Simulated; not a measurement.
**BrClFHHfO: one molecule under many settings**

Aim: run BrClFHHfO under a spread of inputs, and see what each costs and gives.

Method: the settings change from run to run; program: unnamed code, Gaussian basis.

### Step 1. The molecule

An earlier PBE0-D4 in a triple-zeta def2 set relaxation fixed the geometry. Hf takes a core potential in def2 sets; no spin-orbit term is included.

SMILES `[OH][Hf]([F])([Cl])[Br]`, 6 atoms, charge 0, spin multiplicity 1.

Atoms are counted from 1 here; the program's logs count them from 0.

Bond lengths: O1–Hf2 1.886 Å, O1–H6 0.952 Å, Hf2–F3 1.893 Å, Hf2–Cl4 2.342 Å, Hf2–Br5 2.502 Å. Angles: Hf2–O1–H6 178.2°, O1–Hf2–F3 108.7°, O1–Hf2–Cl4 109.7°, O1–Hf2–Br5 109.8°, F3–Hf2–Cl4 108.8°, F3–Hf2–Br5 109.2°, Cl4–Hf2–Br5 110.6°.

### Step 2. B97/def2-SVPD

File in.yaml:

```yaml
crystal:
  periodic: [false, false, false]
  atoms:
    - {symbol: O, position_ang: [-1.004573, 1.032143, -0.258570]}
    - {symbol: Hf, position_ang: [0.248561, -0.352351, 0.002754]}
    - {symbol: F, position_ang: [0.107129, -1.579512, -1.431316]}
    - {symbol: Cl, position_ang: [-0.220568, -1.473318, 2.004948]}
    - {symbol: Br, position_ang: [2.563756, 0.595632, 0.046625]}
    - {symbol: H, position_ang: [-1.652307, 1.713505, -0.410542]}
basis:
  gaussian: {orbitals: def2-SVPD}
hamiltonian: {xc: {name: B97}}
output: {forces: true}
```

Run with:

```
dft run in.yaml --threads 4 --pin off --events-out ev --progress --plain --max-ram 10444MiB
```

The program printed, shortened:

```text
Functional definition: B97
  name "B97"
  cite "Becke, J. Chem. Phys. 107, 8554 (1997) doi:10.1063/1.475007"
[...]
      + integral(e_c_pw_opposite_spin*poly(b97_u_opposite, cos0, cos1, cos2))
1479 factors; integrals over basis functions are off by at most 9.8e-4 eV
[...]
mean field -88642.36767707 eV, -3257.5469281775 hartree, gradient 2.3e-5 eV, S^2 0.000000; 0 other end points of the search recorded, 0 dependent functions left out
[...]
reference -88642.36771344 eV, -3257.5469295141 hartree; 41, 41 occupied and 116, 116 virtual orbitals, 1479 factors
Total energy: -88642.36771344 eV, -3257.5469295141 hartree
Atom 0 at    -1.004573     1.032143    -0.258570 Å, force    -0.298448     0.331929    -0.062228 eV/Å
Atom 1 at     0.248561    -0.352351     0.002754 Å, force     0.356201     0.107175     0.235075 eV/Å
Atom 2 at     0.107129    -1.579512    -1.431316 Å, force    -0.058775    -0.476794    -0.565049 eV/Å
Atom 3 at    -0.220568    -1.473318     2.004948 Å, force    -0.107652    -0.238971     0.427614 eV/Å
Atom 4 at     2.563756     0.595632     0.046625 Å, force     0.258257     0.113307    -0.001116 eV/Å
Atom 5 at    -1.652307     1.713505    -0.410542 Å, force    -0.149583     0.163355    -0.034295 eV/Å
Dipole moment:    -0.395420     0.420485    -0.106046 e Å
```

Wall time 8.5 s (4 threads of Arm Neoverse V2, shared host); peak memory 0.54 GiB.

Largest force 0.742 eV/Å, dipole 2.82 D.

### Step 3. RPBE/def2-mTZVPP

Options: relativity set to none, the search for lower states set to light.

Changes to in.yaml since step 2:

```diff
@@ -10,4 +10,4 @@
 basis:
-  gaussian: {orbitals: def2-SVPD}
-hamiltonian: {xc: {name: B97}}
-output: {forces: true}
+  gaussian: {orbitals: def2-mTZVPP}
+hamiltonian: {xc: {name: RPBE}, pseudopotentials: {relativity: none}}
+scf: {lower_state_search: light}
```

The command is unchanged.

The program printed:

```text
Functional definition: RPBE
  name "RPBE"
  cite "Hammer, Hansen & Nørskov, Phys. Rev. B 59, 7413 (1999) doi:10.1103/PhysRevB.59.7413"
  cite "Perdew, Burke & Ernzerhof, Phys. Rev. Lett. 77, 3865 (1996) doi:10.1103/PhysRevLett.77.3865"
  parameter kappa = 0.804
  parameter beta = 0.06672455060314922
  exchange = rpbe_x(kappa = kappa, mu = beta*pi^2/3)
  correlation = pbe_c(beta = beta)
1317 factors; their error is unknown
mean field evaluation 1: about -88652.7357 eV, gradient 7.6e1 eV
mean field evaluation 2: about -88539.1759 eV, gradient 2.4e2 eV
mean field evaluation 4: about -88661.1441 eV, gradient 1.7e1 eV
mean field evaluation 8: about -88661.9276 eV, gradient 3.0e-1 eV
mean field evaluation 16: about -88661.8989 eV, gradient 4.0e-4 eV
mean field -88661.89885567 eV, -3258.2646857522 hartree, gradient 4.2e-5 eV, S^2 0.000000; 0 other end points of the search recorded, 0 dependent functions left out
reference -88661.89889371 eV, -3258.2646871502 hartree; 41, 41 occupied and 111, 111 virtual orbitals, 1317 factors
Total energy: -88661.89889371 eV, -3258.2646871502 hartree
```

Run time: 1.6 s. Hardware: 4 threads of Arm Neoverse V2, shared host.

### Step 4. wB97X/def2-TZVPD

Set apart from the defaults: charge +1, multiplicity 2, coordinates scaled by 0.96.

File in.yaml:

```yaml
crystal:
  periodic: [false, false, false]
  atoms:
    - {symbol: O, position_ang: [-0.964390, 0.990857, -0.248227]}
    - {symbol: Hf, position_ang: [0.238619, -0.338257, 0.002644]}
    - {symbol: F, position_ang: [0.102844, -1.516331, -1.374063]}
    - {symbol: Cl, position_ang: [-0.211745, -1.414385, 1.924750]}
    - {symbol: Br, position_ang: [2.461206, 0.571807, 0.044760]}
    - {symbol: H, position_ang: [-1.586215, 1.644965, -0.394120]}
basis:
  gaussian: {orbitals: def2-TZVPD}
total_charge: 1
magnetization: {spin_polarized: true, initial_magnetization: 1}
hamiltonian: {xc: {name: wB97X}}
output: {forces: true}
```

Same command.

The program printed, shortened:

```text
Functional definition: wB97X
  name "wB97X"
  cite "Chai & Head-Gordon, J. Chem. Phys. 128, 084106 (2008) doi:10.1063/1.2834918"
  cite "Becke, J. Chem. Phys. 107, 8554 (1997) doi:10.1063/1.475007"
[...]
  # The coefficients of nought are those of the uniform gas.
[...]
      + exact_x_lr(omega)
[...]
      + integral(e_c_pw_opposite_spin*poly(b97_u_opposite, 1, cos1, cos2, cos3, cos4))
1555 factors; their error is unknown
351 factors; integrals over basis functions are off by at most 3.6e-5 eV
[...]
mean field -88655.84757193 eV, -3258.0423051766 hartree, gradient 2.8e-6 eV, S^2 0.757110; 6 other end points of the search recorded, 0 dependent functions left out
[...]
reference -88655.84752009 eV, -3258.0423032716 hartree; 41, 40 occupied and 194, 195 virtual orbitals, 1555 factors
Total energy: -88655.84752009 eV, -3258.0423032716 hartree
Atom 0 at    -0.964390     0.990857    -0.248227 Å, force     0.531745     0.214441     0.016503 eV/Å
Atom 1 at     0.238619    -0.338257     0.002644 Å, force    -2.463592    -1.715052     0.515641 eV/Å
Atom 2 at     0.102844    -1.516331    -1.374063 Å, force    -0.009505    -1.367647    -1.711425 eV/Å
Atom 3 at    -0.211745    -1.414385     1.924750 Å, force     0.023901    -0.641293     1.381027 eV/Å
Atom 4 at     2.461206     0.571807     0.044760 Å, force     3.908291     1.603134     0.227655 eV/Å
Atom 5 at    -1.586215     1.644965    -0.394120 Å, force    -1.990840     1.906416    -0.429402 eV/Å
Dipole moment:     0.447993     0.763396    -0.007482 e Å
```

It took 79 s on 4 threads of Arm Neoverse V2, shared host; peak memory 2 GiB.

Largest force 4.230 eV/Å, ⟨S²⟩ 0.757.

### Step 5. B97/def2-mTZVP

This run has coordinates scaled by 0.96.

Changes to in.yaml since step 4:

```diff
@@ -10,6 +10,4 @@
 basis:
-  gaussian: {orbitals: def2-TZVPD}
-total_charge: 1
-magnetization: {spin_polarized: true, initial_magnetization: 1}
-hamiltonian: {xc: {name: wB97X}}
+  gaussian: {orbitals: def2-mTZVP}
+hamiltonian: {xc: {name: B97}}
 output: {forces: true}
```

The command is unchanged.

The program printed, shortened:

```text
Functional definition: B97
  name "B97"
  cite "Becke, J. Chem. Phys. 107, 8554 (1997) doi:10.1063/1.475007"
[...]
      + integral(e_c_pw_opposite_spin*poly(b97_u_opposite, cos0, cos1, cos2))
1300 factors; integrals over basis functions are off by at most 9.1e-4 eV
[...]
mean field -88659.06340556 eV, -3258.1604848826 hartree, gradient 1.6e-5 eV, S^2 0.000000; 0 other end points of the search recorded, 0 dependent functions left out
[...]
reference -88659.06342983 eV, -3258.1604857747 hartree; 41, 41 occupied and 99, 99 virtual orbitals, 1300 factors
Total energy: -88659.06342983 eV, -3258.1604857747 hartree
Atom 0 at    -0.964390     0.990857    -0.248227 Å, force    -0.443367     0.550813    -0.063521 eV/Å
Atom 1 at     0.238619    -0.338257     0.002644 Å, force     1.200534    -0.169767     0.792856 eV/Å
Atom 2 at     0.102844    -1.516331    -1.374063 Å, force    -0.275298    -2.051669    -2.428199 eV/Å
Atom 3 at    -0.211745    -1.414385     1.924750 Å, force    -0.529980    -1.204825     2.134140 eV/Å
Atom 4 at     2.461206     0.571807     0.044760 Å, force     1.998414     0.826411     0.022301 eV/Å
Atom 5 at    -1.586215     1.644965    -0.394120 Å, force    -1.950304     2.049036    -0.457576 eV/Å
Dipole moment:    -0.406159     0.415966    -0.126543 e Å
```

Wall time 6.5 s (4 threads of Arm Neoverse V2, shared host); peak memory 0.47 GiB.

Largest force 3.191 eV/Å, dipole 2.86 D.

### Step 6. r2SCANh/x2c-TZVPPall

Set apart from the defaults: finite nuclei, D4 dispersion, high accuracy, the search for lower states set to light.

File in.yaml:

```yaml
crystal:
  periodic: [false, false, false]
  atoms:
    - {symbol: O, position_ang: [-1.004573, 1.032143, -0.258570]}
    - {symbol: Hf, position_ang: [0.248561, -0.352351, 0.002754]}
    - {symbol: F, position_ang: [0.107129, -1.579512, -1.431316]}
    - {symbol: Cl, position_ang: [-0.220568, -1.473318, 2.004948]}
    - {symbol: Br, position_ang: [2.563756, 0.595632, 0.046625]}
    - {symbol: H, position_ang: [-1.652307, 1.713505, -0.410542]}
basis:
  gaussian: {orbitals: x2c-TZVPPall, nuclear_model: gaussian}
hamiltonian: {xc: {name: r2SCANh}, dispersion: d4}
accuracy: high
scf: {lower_state_search: light}
```

Same command.

The program printed, shortened:

```text
Functional definition: r2SCANh
  name "r2SCANh"
  cite "Bursch, Neugebauer, Ehlert & Grimme, J. Chem. Phys. 156, 134105 (2022) doi:10.1063/5.0086040"
  cite "Furness, Kaplan, Ning, Perdew & Sun, J. Phys. Chem. Lett. 11, 8208 (2020) doi:10.1021/acs.jpclett.0c02405"
  cite "Furness, Kaplan, Ning, Perdew & Sun, J. Phys. Chem. Lett. 11, 9248 (2020) doi:10.1021/acs.jpclett.0c03077"
  parent r2scan
[...]
4060 factors; integrals over basis functions are off by at most 3.5e-8 eV
[...]
mean field -498586.58473634 eV, -18322.7190349352 hartree, gradient 9.5e-8 eV, S^2 0.000000; 0 other end points of the search recorded, 0 dependent functions left out
reference -498586.58473803 eV, -18322.7190349974 hartree; 71, 71 occupied and 192, 192 virtual orbitals, 4060 factors
Total energy: -498586.62603375 eV, -18322.7205525871 hartree
Relativity: scalar
```

It took 43 s on 4 threads of Arm Neoverse V2, shared host; peak memory 2.3 GiB.

### Step 7. LC-wPBE/def2-SVPD

Options: a grid of angular degree 23, high accuracy.

Changes to in.yaml since step 6:

```diff
@@ -10,5 +10,5 @@
 basis:
-  gaussian: {orbitals: x2c-TZVPPall, nuclear_model: gaussian}
-hamiltonian: {xc: {name: r2SCANh}, dispersion: d4}
+  gaussian: {orbitals: def2-SVPD, final_grid: {core_spheres: 8, valence_spheres: 7, degree: 23}}
+hamiltonian: {xc: {name: LC-wPBE}}
 accuracy: high
-scf: {lower_state_search: light}
+output: {forces: true}
```

The command is unchanged.

The program printed, shortened:

```text
Functional definition: LC-wPBE
  name "LC-wPBE"
  cite "Vydrov & Scuseria, J. Chem. Phys. 125, 234109 (2006) doi:10.1063/1.2409292"
  cite "Heyd & Scuseria, J. Chem. Phys. 120, 7274 (2004) doi:10.1063/1.1668634"
  cite "Ernzerhof & Perdew, J. Chem. Phys. 109, 3313 (1998) doi:10.1063/1.476928"
  cite "Perdew, Burke & Ernzerhof, Phys. Rev. Lett. 77, 3865 (1996) doi:10.1103/PhysRevLett.77.3865"
  parent pbe
[...]
2966 factors; integrals over basis functions are off by at most 4.7e-9 eV
901 factors; integrals over basis functions are off by at most 2.0e-9 eV
[...]
mean field -88633.71574636 eV, -3257.2289755885 hartree, gradient 2.1e-8 eV, S^2 0.000000; 0 other end points of the search recorded, 0 dependent functions left out
[...]
reference -88633.71574636 eV, -3257.2289755885 hartree; 41, 41 occupied and 116, 116 virtual orbitals, 2966 factors
Total energy: -88633.71574636 eV, -3257.2289755885 hartree
Atom 0 at    -1.004573     1.032143    -0.258570 Å, force    -0.125578     0.120929    -0.028368 eV/Å
Atom 1 at     0.248561    -0.352351     0.002754 Å, force     0.337849     0.124717     0.240908 eV/Å
Atom 2 at     0.107129    -1.579512    -1.431316 Å, force    -0.045527    -0.288513    -0.350690 eV/Å
Atom 3 at    -0.220568    -1.473318     2.004948 Å, force    -0.053934    -0.091177     0.168138 eV/Å
Atom 4 at     2.563756     0.595632     0.046625 Å, force    -0.002857     0.008390    -0.006603 eV/Å
Atom 5 at    -1.652307     1.713505    -0.410542 Å, force    -0.109953     0.125654    -0.023386 eV/Å
Dipole moment:    -0.426289     0.424105    -0.132512 e Å
```

Run time: 6 s. Hardware: 4 threads of Arm Neoverse V2, shared host; peak memory 0.81 GiB.

Largest force 0.456 eV/Å, dipole 2.96 D.

### Step 8. wPBEh/def2-TZVPD

This run has a grid of angular degree 23, finite nuclei.

Changes to in.yaml since step 7:

```diff
@@ -10,5 +10,4 @@
 basis:
-  gaussian: {orbitals: def2-SVPD, final_grid: {core_spheres: 8, valence_spheres: 7, degree: 23}}
-hamiltonian: {xc: {name: LC-wPBE}}
-accuracy: high
+  gaussian: {orbitals: def2-TZVPD, final_grid: {core_spheres: 8, valence_spheres: 7, degree: 23}, nuclear_model: gaussian}
+hamiltonian: {xc: {name: wPBEh}}
 output: {forces: true}
```

Same command.

The program printed, shortened:

```text
Functional definition: wPBEh
  name "wPBEh"
  cite "Heyd, Scuseria & Ernzerhof, J. Chem. Phys. 118, 8207 (2003) doi:10.1063/1.1564060"
  cite "Krukau, Vydrov, Izmaylov & Scuseria, J. Chem. Phys. 125, 224106 (2006) doi:10.1063/1.2404663"
  cite "Heyd & Scuseria, J. Chem. Phys. 120, 7274 (2004) doi:10.1063/1.1668634"
  cite "Ernzerhof & Perdew, J. Chem. Phys. 109, 3313 (1998) doi:10.1063/1.476928"
  cite "Perdew, Burke & Ernzerhof, Phys. Rev. Lett. 77, 3865 (1996) doi:10.1103/PhysRevLett.77.3865"
  parent pbe
[...]
1651 factors; their error is unknown
109 factors; integrals over basis functions are off by at most 3.5e-5 eV
[...]
mean field -88650.15140094 eV, -3257.8329747536 hartree, gradient 2.0e-5 eV, S^2 0.000000; 0 other end points of the search recorded, 0 dependent functions left out
[...]
reference -88650.15147358 eV, -3257.8329774233 hartree; 41, 41 occupied and 194, 194 virtual orbitals, 1651 factors
Total energy: -88650.15147358 eV, -3257.8329774233 hartree
Atom 0 at    -1.004573     1.032143    -0.258570 Å, force    -0.053958     0.052968    -0.009840 eV/Å
Atom 1 at     0.248561    -0.352351     0.002754 Å, force     0.062099     0.013661     0.060285 eV/Å
Atom 2 at     0.107129    -1.579512    -1.431316 Å, force    -0.011864    -0.080276    -0.098454 eV/Å
Atom 3 at    -0.220568    -1.473318     2.004948 Å, force    -0.016132    -0.027413     0.053179 eV/Å
Atom 4 at     2.563756     0.595632     0.046625 Å, force     0.041481     0.017267    -0.000370 eV/Å
Atom 5 at    -1.652307     1.713505    -0.410542 Å, force    -0.021626     0.023793    -0.004799 eV/Å
Dipole moment:    -0.392364     0.410595    -0.099154 e Å
```

Run time: 6.5 s. Hardware: 4 threads of Arm Neoverse V2, shared host; peak memory 0.88 GiB.

Largest force 0.128 eV/Å, dipole 2.77 D.

### Step 9. The runs in one table

```
               level  charge  multiplicity  geometry  functions  energy (eV)   time
       B97/def2-SVPD       0             1   relaxed        157   -88642.368  8.5 s
    RPBE/def2-mTZVPP       0             1   relaxed        152   -88661.899  1.6 s
    wB97X/def2-TZVPD       1             2    scaled        235   -88655.848   79 s
      B97/def2-mTZVP       0             1    scaled        140   -88659.063  6.5 s
r2SCANh/x2c-TZVPPall       0             1   relaxed        263  -498586.626   43 s
   LC-wPBE/def2-SVPD       0             1   relaxed        157   -88633.716    6 s
    wPBEh/def2-TZVPD       0             1   relaxed        235   -88650.151  6.5 s
```

### Step 10. What came out

| quantity | value |
| --- | --- |
| runs | 7 |
| quickest | RPBE/def2-mTZVPP, 1.6 s |
| slowest | wB97X/def2-TZVPD, 79 s |
| spread of total energies, same state and geometry | 409952.9 eV |
| dipole, same state and geometry | 2.77 to 2.96 D |

In words: wB97X/def2-TZVPD took 51 times as long as RPBE/def2-mTZVPP. The jobs differ in tasks and options as well as level. The totals spread over 409953 eV; they can't be compared across methods or bases. Some of these runs are scalar-relativistic and others not, which shifts the totals of all-electron atoms past neon by eV; core potentials, where a basis has them, take the core out of the total altogether. At the PBE0-D4/def2-TZVP geometry and in the same state, runs without warnings or point charges leave forces up to 0.74 eV/Å (B97/def2-SVPD), against 3.2 eV/Å where the atoms were moved. At that geometry and state the dipole changes by 7 % between the lowest and highest value.
